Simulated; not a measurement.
# TeAs: biaxial against axial strain

The task, for TeAs: map the energy over biaxial and axial strain.

Method: DFT r2SCAN, scalar-relativistic, plane waves, PAW.

## (1) The starting structure

The structure is cubic, space group Fm-3m (No. 225). Conventional cell: a = 5.935 Å, b = 5.935 Å, c = 5.935 Å, α = 90.00°, β = 90.00°, γ = 90.00°. Around Te (site symmetry m-3m) lie 6 As at 2.97 Å. As (site symmetry m-3m) is surrounded by 6 Te at 2.97 Å.

Coordinates:

```cif
data_structure
_symmetry_space_group_name_H-M 'P 1'
_symmetry_Int_Tables_number 1
_cell_length_a 4.1969
_cell_length_b 4.1969
_cell_length_c 4.1969
_cell_angle_alpha 60.000
_cell_angle_beta 60.000
_cell_angle_gamma 60.000
_cell_volume 52.27
loop_
_atom_site_label
_atom_site_type_symbol
_atom_site_fract_x
_atom_site_fract_y
_atom_site_fract_z
_atom_site_occupancy
Te1 Te 0.50000 0.50000 0.50000 1
As1 As 0.00000 0.00000 0.00000 1
```

The structure comes from the Materials Project (structure only).

## (2) Probe: one point at the start

input.yaml reads:

```yaml
crystal:
  lattice:
    - [0.0, 2.967667, 2.967667]
    - [2.967667, 0.0, 2.967667]
    - [2.967667, 2.967667, 0.0]
  atoms:
    - { symbol: Te, position: [0.5, 0.5, 0.5] }
    - { symbol: As, position: [0.0, 0.0, 0.0] }
basis:
  ecutwfc: 500
kpoints:
  mp_grid: { grid: [6, 6, 6] }
hamiltonian:
  xc: r2scan
scf:
  occupations: { method: gaussian, width: 0.1 }
output:
  forces: true
  stress: true
  eigenvalues: true
```

The log of the run (excerpt; [...] marks lines left out):

```text
Warning: RAYON_NUM_THREADS=1 ignored (pool sized by the plan → 1); use --threads N
[...]
Pseudopotentials: kind: paw
Pseudopotential: Te, paw, valence charge 16, recommended cutoff 500 eV (meta_gga), Te.paw
Pseudopotential: As, paw, valence charge 15, recommended cutoff 500 eV (meta_gga), As.paw
Functional definition: r2SCAN
[...]
Crystal: 2 atoms, lattice volume = 52.273 Å³
Basis set: ecut = 500 eV, 1363 PW (Γ), exchange–correlation on 128×128×128 points (64 copies of the dense FFT grid, shifted against one another)
Bands: 20, of which v1, the nominal top of the filled ones, is band 16 counted from 1 (15 counted from 0)
Symmetry: 48 space group operations
Space group: Fm-3m (ITA 225), of the structure as read, at distance tolerance 3.7e-5 Å
k-points: 16 of 216
[...]
SCF iter   1: F=—  HF=-11859.119166 eV  |F-HF|=—  |Δ(HF+E_count)|=         —  Δρ=4.35e-3  dr2=1.77e-2  dr2_τ=7.22e-4  ethr=1.77e-3  ⟨swp⟩=5.5  Hψ=1520  notcnv=0
[...]
SCF iter   6: F=-11859.126190 eV  HF=-11859.126190 eV  |F-HF|=4.68e-9  |Δ(HF+E_count)|=   7.21e-9  Δρ=4.01e-6  dr2=4.18e-9  dr2_τ=1.99e-10  ethr=3.23e-10  ⟨swp⟩=7.9  Hψ=1404  notcnv=0
[...]
SCF converged after 6 iterations
Free energy (F): -11859.126190 eV
[...]
E sigma→0 (E₀):  -11859.124984 eV
Entropy (-TS):   -0.002411 eV (-1.206 meV/atom)
Fermi energy:    10.360314 eV
[...]
--- Forces (eV/Å), atoms counted from 1 ---
  atom   1  Te     0.00000000     0.00000000    -0.00000000
  atom   2  As    -0.00000000     0.00000000    -0.00000000
[...]
--- Stress (GPa, compression-positive) ---
       -1.754389      -0.000000      -0.000000
        0.000000      -1.754389       0.000000
        0.000000      -0.000000      -1.754389
  P = ⅓ Tr σ = -1.7544 GPa (-17.544 kbar)
--- Band table (eV; the first three rows and the last of 16) ---
  k-point 0: bands = ["-28.1520", "-28.1520", "-28.1520", "-28.1511", "-28.1511", "-26.5816", "-26.5816", "-26.5801", "-26.5801", "-26.5801", "-4.5523", "3.1775", "7.4983", "7.4983", "7.4983", "12.7336", "12.7336", "12.7336", "15.7084", "15.7084"]
[...]
```

It took 3.1 s on 1 thread of an Arm CPU, shared host; peak memory 0.44 GiB.

No relaxation comes first: the listed cell is the starting point.

## (3) The undisturbed cell

input.yaml: that of step 2 with these lines changed.

```diff
@@ -11,3 +11,3 @@
 kpoints:
-  mp_grid: { grid: [6, 6, 6] }
+  mp_grid: { grid: [14, 14, 14] }
 hamiltonian:
@@ -15,3 +15,3 @@
 scf:
-  occupations: { method: gaussian, width: 0.1 }
+  occupations: { method: gaussian, width: 0.15 }
 output:
```

The log of the run (excerpt; [...] marks lines left out):

```text
Warning: RAYON_NUM_THREADS=1 ignored (pool sized by the plan → 1); use --threads N
[...]
Pseudopotentials: kind: paw
Pseudopotential: Te, paw, valence charge 16, recommended cutoff 500 eV (meta_gga), Te.paw
Pseudopotential: As, paw, valence charge 15, recommended cutoff 500 eV (meta_gga), As.paw
Functional definition: r2SCAN
[...]
Crystal: 2 atoms, lattice volume = 52.273 Å³
Basis set: ecut = 500 eV, 1363 PW (Γ), exchange–correlation on 128×128×128 points (64 copies of the dense FFT grid, shifted against one another)
Bands: 20, of which v1, the nominal top of the filled ones, is band 16 counted from 1 (15 counted from 0)
Symmetry: 48 space group operations
Space group: Fm-3m (ITA 225), of the structure as read, at distance tolerance 3.7e-5 Å
k-points: 104 of 2744
[...]
SCF iter   1: F=—  HF=-11859.093390 eV  |F-HF|=—  |Δ(HF+E_count)|=         —  Δρ=4.25e-3  dr2=1.87e-2  dr2_τ=7.29e-4  ethr=1.77e-3  ⟨swp⟩=5.4  Hψ=9733  notcnv=0
[...]
SCF iter   7: F=-11859.099494 eV  HF=-11859.099494 eV  |F-HF|=2.66e-9  |Δ(HF+E_count)|=   8.05e-9  Δρ=4.60e-6  dr2=7.45e-9  dr2_τ=3.76e-10  ethr=3.23e-10  ⟨swp⟩=7.7  Hψ=9494  notcnv=0
[...]
SCF converged after 7 iterations
Free energy (F): -11859.099494 eV
[...]
E sigma→0 (E₀):  -11859.094575 eV
Entropy (-TS):   -0.009837 eV (-4.919 meV/atom)
Fermi energy:    10.278212 eV
[...]
--- Forces (eV/Å), atoms counted from 1 ---
  atom   1  Te     0.00000000    -0.00000000    -0.00000000
  atom   2  As    -0.00000000    -0.00000000    -0.00000000
[...]
--- Stress (GPa, compression-positive) ---
       -1.146290       0.000000       0.000000
        0.000000      -1.146290      -0.000000
        0.000000      -0.000000      -1.146290
  P = ⅓ Tr σ = -1.1463 GPa (-11.463 kbar)
--- Band table (eV; the first three rows and the last of 104) ---
  k-point 0: bands = ["-28.1462", "-28.1462", "-28.1462", "-28.1455", "-28.1455", "-26.5617", "-26.5617", "-26.5602", "-26.5602", "-26.5602", "-4.5506", "3.1805", "7.5005", "7.5005", "7.5005", "12.7361", "12.7361", "12.7361", "15.7078", "15.7078"]
[...]
```

It took 13 s on 1 thread of an Arm CPU, shared host; peak memory 0.55 GiB.

The reference gives a free energy of -11859.0995 eV, pressure -1.15 GPa, largest force 0.000 eV/Å and gap on the mesh none (metal).

## (4) Setting up biaxial against axial strain

The cell is strained by p along both x and y and by q along z, with fractional coordinates fixed.

## (5) Point p = -0.080, q = -0.080

input.yaml: that of step 3 with these lines changed.

```diff
@@ -2,5 +2,5 @@
   lattice:
-    - [0.0, 2.967667, 2.967667]
-    - [2.967667, 0.0, 2.967667]
-    - [2.967667, 2.967667, 0.0]
+    - [0.0, 2.73025364, 2.73025364]
+    - [2.73025364, 0.0, 2.73025364]
+    - [2.73025364, 2.73025364, 0.0]
   atoms:
```

The log of the run (excerpt; [...] marks lines left out):

```text
Warning: RAYON_NUM_THREADS=1 ignored (pool sized by the plan → 1); use --threads N
[...]
Pseudopotentials: kind: paw
Pseudopotential: Te, paw, valence charge 16, recommended cutoff 500 eV (meta_gga), Te.paw
Pseudopotential: As, paw, valence charge 15, recommended cutoff 500 eV (meta_gga), As.paw
Functional definition: r2SCAN
[...]
Crystal: 2 atoms, lattice volume = 40.704 Å³
Basis set: ecut = 500 eV, 1037 PW (Γ), exchange–correlation on 120×120×120 points (64 copies of the dense FFT grid, shifted against one another)
Bands: 20, of which v1, the nominal top of the filled ones, is band 16 counted from 1 (15 counted from 0)
Symmetry: 48 space group operations
Space group: Fm-3m (ITA 225), of the structure as read, at distance tolerance 3.4e-5 Å
k-points: 104 of 2744
[...]
SCF iter   1: F=—  HF=-11858.350103 eV  |F-HF|=—  |Δ(HF+E_count)|=         —  Δρ=5.48e-3  dr2=2.01e-2  dr2_τ=4.14e-3  ethr=1.77e-3  ⟨swp⟩=5.1  Hψ=9679  notcnv=0
[...]
SCF iter   7: F=-11858.390961 eV  HF=-11858.390961 eV  |F-HF|=7.62e-9  |Δ(HF+E_count)|=  5.48e-10  Δρ=2.48e-6  dr2=1.13e-9  dr2_τ=1.17e-10  ethr=3.23e-10  ⟨swp⟩=7.6  Hψ=9976  notcnv=0
[...]
SCF converged after 7 iterations
Free energy (F): -11858.390961 eV
[...]
E sigma→0 (E₀):  -11858.385883 eV
Entropy (-TS):   -0.010157 eV (-5.079 meV/atom)
Fermi energy:    15.055066 eV
[...]
--- Forces (eV/Å), atoms counted from 1 ---
  atom   1  Te     0.00000000     0.00000000     0.00000000
  atom   2  As    -0.00000000     0.00000000     0.00000000
[...]
--- Stress (GPa, compression-positive) ---
       26.454876       0.000000      -0.000000
       -0.000000      26.454876      -0.000000
        0.000000      -0.000000      26.454876
  P = ⅓ Tr σ = 26.4549 GPa (264.549 kbar)
--- Band table (eV; the first three rows and the last of 104) ---
  k-point 0: bands = ["-24.0462", "-24.0462", "-24.0338", "-24.0338", "-24.0338", "-22.1522", "-22.1522", "-22.1494", "-22.1494", "-22.1494", "-2.3655", "9.3952", "11.3613", "11.3613", "11.3613", "17.9907", "17.9907", "17.9907", "19.6266", "19.6266"]
[...]
```

Wall time 9.7 s (1 thread of an Arm CPU, shared host); peak memory 0.49 GiB.

## (6) At p = -0.080, q = 0.000

input.yaml: that of step 5 with these lines changed.

```diff
@@ -2,4 +2,4 @@
   lattice:
-    - [0.0, 2.73025364, 2.73025364]
-    - [2.73025364, 0.0, 2.73025364]
+    - [0.0, 2.73025364, 2.967667]
+    - [2.73025364, 0.0, 2.967667]
     - [2.73025364, 2.73025364, 0.0]
```

The log of the run (excerpt; [...] marks lines left out):

```text
[...]
SCF converged after 7 iterations
Free energy (F): -11858.708796 eV
[...]
E sigma→0 (E₀):  -11858.703857 eV
Entropy (-TS):   -0.009879 eV (-4.940 meV/atom)
Fermi energy:    13.305141 eV
[...]
--- Forces (eV/Å), atoms counted from 1 ---
  atom   1  Te     0.00000000     0.00000000    -0.00000000
  atom   2  As    -0.00000000     0.00000000    -0.00000000
[...]
--- Stress (GPa, compression-positive) ---
       20.086990       0.000000       0.000000
        0.000000      20.086990       0.000000
        0.000000       0.000000       5.536230
  P = ⅓ Tr σ = 15.2367 GPa (152.367 kbar)
--- Band table (eV; the first three rows and the last of 244) ---
  k-point 0: bands = ["-25.5605", "-25.5494", "-25.5130", "-25.5130", "-25.5080", "-23.7568", "-23.7546", "-23.7254", "-23.7254", "-23.7194", "-3.2080", "7.1942", "9.4600", "9.4600", "11.0142", "14.2879", "17.0617", "17.0618", "17.6438", "18.5606"]
[...]
```

Wall time 22 s (1 thread of an Arm CPU, shared host); peak memory 0.6 GiB.

## (7) At p = -0.080, q = 0.080

input.yaml: that of step 6 with these lines changed.

```diff
@@ -2,4 +2,4 @@
   lattice:
-    - [0.0, 2.73025364, 2.967667]
-    - [2.73025364, 0.0, 2.967667]
+    - [0.0, 2.73025364, 3.20508036]
+    - [2.73025364, 0.0, 3.20508036]
     - [2.73025364, 2.73025364, 0.0]
```

The log of the run (excerpt; [...] marks lines left out):

```text
[...]
SCF converged after 7 iterations
Free energy (F): -11858.726116 eV
[...]
E sigma→0 (E₀):  -11858.719653 eV
Entropy (-TS):   -0.012926 eV (-6.463 meV/atom)
Fermi energy:    11.732358 eV
[...]
--- Forces (eV/Å), atoms counted from 1 ---
  atom   1  Te     0.00000000     0.00000000     0.00000000
  atom   2  As    -0.00000000     0.00000000     0.00000000
[...]
--- Stress (GPa, compression-positive) ---
       14.244786       0.000000       0.000000
        0.000000      14.244786       0.000000
        0.000000       0.000000      -1.629950
  P = ⅓ Tr σ = 8.9532 GPa (89.532 kbar)
--- Band table (eV; the first three rows and the last of 244) ---
  k-point 0: bands = ["-26.8938", "-26.8823", "-26.8149", "-26.8149", "-26.8025", "-25.1835", "-25.1820", "-25.1254", "-25.1254", "-25.1113", "-4.0697", "5.4175", "7.8738", "7.8738", "10.6103", "11.4570", "15.9864", "16.1287", "16.1287", "17.0271"]
[...]
```

It took 27 s on 1 thread of an Arm CPU, shared host; peak memory 0.62 GiB.

## (8) At p = 0.000, q = -0.080

input.yaml: that of step 7 with these lines changed.

```diff
@@ -2,5 +2,5 @@
   lattice:
-    - [0.0, 2.73025364, 3.20508036]
-    - [2.73025364, 0.0, 3.20508036]
-    - [2.73025364, 2.73025364, 0.0]
+    - [0.0, 2.967667, 2.73025364]
+    - [2.967667, 0.0, 2.73025364]
+    - [2.967667, 2.967667, 0.0]
   atoms:
```

The log of the run (excerpt; [...] marks lines left out):

```text
[...]
SCF converged after 7 iterations
Free energy (F): -11858.940239 eV
[...]
E sigma→0 (E₀):  -11858.935734 eV
Entropy (-TS):   -0.009010 eV (-4.505 meV/atom)
Fermi energy:    11.715284 eV
[...]
--- Forces (eV/Å), atoms counted from 1 ---
  atom   1  Te     0.00000000     0.00000000     0.00000000
  atom   2  As    -0.00000000     0.00000000    -0.00000000
[...]
--- Stress (GPa, compression-positive) ---
        1.259141       0.000000       0.000000
        0.000000       1.259141      -0.000000
        0.000000       0.000000      16.121094
  P = ⅓ Tr σ = 6.2131 GPa (62.131 kbar)
--- Band table (eV; the first three rows and the last of 244) ---
  k-point 0: bands = ["-26.9186", "-26.8998", "-26.8998", "-26.8727", "-26.8726", "-25.2212", "-25.2098", "-25.2098", "-25.1866", "-25.1846", "-3.9325", "5.1265", "7.6828", "9.2008", "9.2008", "13.4574", "13.4574", "16.2552", "16.6739", "16.6739"]
[...]
```

Wall time 27 s (1 thread of an Arm CPU, shared host); peak memory 0.62 GiB.

## (9) p = 0.000, q = 0.080

input.yaml: that of step 8 with these lines changed.

```diff
@@ -2,4 +2,4 @@
   lattice:
-    - [0.0, 2.967667, 2.73025364]
-    - [2.967667, 0.0, 2.73025364]
+    - [0.0, 2.967667, 3.20508036]
+    - [2.967667, 0.0, 3.20508036]
     - [2.967667, 2.967667, 0.0]
```

The log of the run (excerpt; [...] marks lines left out):

```text
Warning: RAYON_NUM_THREADS=1 ignored (pool sized by the plan → 1); use --threads N
[...]
Pseudopotentials: kind: paw
Pseudopotential: Te, paw, valence charge 16, recommended cutoff 500 eV (meta_gga), Te.paw
Pseudopotential: As, paw, valence charge 15, recommended cutoff 500 eV (meta_gga), As.paw
Functional definition: r2SCAN
[...]
Crystal: 2 atoms, lattice volume = 56.455 Å³
Basis set: ecut = 500 eV, 1419 PW (Γ), exchange–correlation on 128×128×128 points (64 copies of the dense FFT grid, shifted against one another)
Bands: 20, of which v1, the nominal top of the filled ones, is band 16 counted from 1 (15 counted from 0)
Symmetry: 16 space group operations
Space group: I4/mmm (ITA 139), of the structure as read, at distance tolerance 3.8e-5 Å
k-points: 244 of 2744
[...]
SCF iter   1: F=—  HF=-11858.965218 eV  |F-HF|=—  |Δ(HF+E_count)|=         —  Δρ=4.13e-3  dr2=2.00e-2  dr2_τ=6.53e-4  ethr=1.77e-3  ⟨swp⟩=5.5  Hψ=23464  notcnv=0
[...]
SCF iter   6: F=-11858.966688 eV  HF=-11858.966688 eV  |F-HF|=5.54e-9  |Δ(HF+E_count)|=   5.68e-8  Δρ=4.19e-6  dr2=1.23e-8  dr2_τ=3.38e-10  ethr=3.23e-10  ⟨swp⟩=7.7  Hψ=23735  notcnv=0
[...]
SCF converged after 6 iterations
Free energy (F): -11858.966688 eV
[...]
E sigma→0 (E₀):  -11858.960457 eV
Entropy (-TS):   -0.012462 eV (-6.231 meV/atom)
Fermi energy:    9.018246 eV
[...]
--- Forces (eV/Å), atoms counted from 1 ---
  atom   1  Te     0.00000000     0.00000000    -0.00000000
  atom   2  As    -0.00000000     0.00000000     0.00000000
[...]
--- Stress (GPa, compression-positive) ---
       -2.885487       0.000000       0.000000
        0.000000      -2.885487       0.000000
        0.000000       0.000000      -7.997759
  P = ⅓ Tr σ = -4.5896 GPa (-45.896 kbar)
--- Band table (eV; the first three rows and the last of 244) ---
  k-point 0: bands = ["-29.2574", "-29.2567", "-29.2338", "-29.2338", "-29.2241", "-27.7826", "-27.7814", "-27.7630", "-27.7630", "-27.7577", "-5.2075", "1.6227", "6.0957", "6.0957", "7.2817", "10.0405", "11.9947", "11.9947", "14.2144", "14.9388"]
[...]
```

Run time: 32 s. Hardware: 1 thread of an Arm CPU, shared host; peak memory 0.68 GiB.

## (10) At p = 0.080, q = -0.080

input.yaml: that of step 9 with these lines changed.

```diff
@@ -2,5 +2,5 @@
   lattice:
-    - [0.0, 2.967667, 3.20508036]
-    - [2.967667, 0.0, 3.20508036]
-    - [2.967667, 2.967667, 0.0]
+    - [0.0, 3.20508036, 2.73025364]
+    - [3.20508036, 0.0, 2.73025364]
+    - [3.20508036, 3.20508036, 0.0]
   atoms:
```

The log of the run (excerpt; [...] marks lines left out):

```text
Warning: RAYON_NUM_THREADS=1 ignored (pool sized by the plan → 1); use --threads N
[...]
Pseudopotentials: kind: paw
Pseudopotential: Te, paw, valence charge 16, recommended cutoff 500 eV (meta_gga), Te.paw
Pseudopotential: As, paw, valence charge 15, recommended cutoff 500 eV (meta_gga), As.paw
Functional definition: r2SCAN
[...]
Crystal: 2 atoms, lattice volume = 56.093 Å³
Basis set: ecut = 500 eV, 1413 PW (Γ), exchange–correlation on 128×128×144 points (64 copies of the dense FFT grid, shifted against one another)
Bands: 20, of which v1, the nominal top of the filled ones, is band 16 counted from 1 (15 counted from 0)
Symmetry: 16 space group operations
Space group: I4/mmm (ITA 139), of the structure as read, at distance tolerance 3.8e-5 Å
k-points: 244 of 2744
[...]
SCF iter   1: F=—  HF=-11858.728267 eV  |F-HF|=—  |Δ(HF+E_count)|=         —  Δρ=3.01e-3  dr2=7.22e-3  dr2_τ=8.51e-4  ethr=1.77e-3  ⟨swp⟩=5.5  Hψ=23803  notcnv=0
[...]
SCF iter   6: F=-11858.735811 eV  HF=-11858.735811 eV  |F-HF|=1.51e-10  |Δ(HF+E_count)|=   1.01e-7  Δρ=3.10e-6  dr2=3.93e-9  dr2_τ=1.41e-10  ethr=3.23e-10  ⟨swp⟩=7.4  Hψ=24073  notcnv=0
[...]
SCF converged after 6 iterations
Free energy (F): -11858.735811 eV
[...]
E sigma→0 (E₀):  -11858.730103 eV
Entropy (-TS):   -0.011415 eV (-5.708 meV/atom)
Fermi energy:    9.053065 eV
[...]
--- Forces (eV/Å), atoms counted from 1 ---
  atom   1  Te     0.00000000     0.00000000     0.00000000
  atom   2  As     0.00000000     0.00000000     0.00000000
[...]
--- Stress (GPa, compression-positive) ---
       -7.815269       0.000000       0.000000
        0.000000      -7.815269       0.000000
        0.000000       0.000000       9.594826
  P = ⅓ Tr σ = -2.0119 GPa (-20.119 kbar)
--- Band table (eV; the first three rows and the last of 244) ---
  k-point 0: bands = ["-29.2182", "-29.1911", "-29.1911", "-29.1511", "-29.1477", "-27.7587", "-27.7405", "-27.7405", "-27.6957", "-27.6956", "-5.3473", "1.8987", "4.8184", "7.4822", "7.4822", "9.9293", "9.9293", "14.3968", "14.3968", "14.6966"]
[...]
```

Run time: 32 s. Hardware: 1 thread of an Arm CPU, shared host; peak memory 0.7 GiB.

(Part 1 of 2 ends here.)
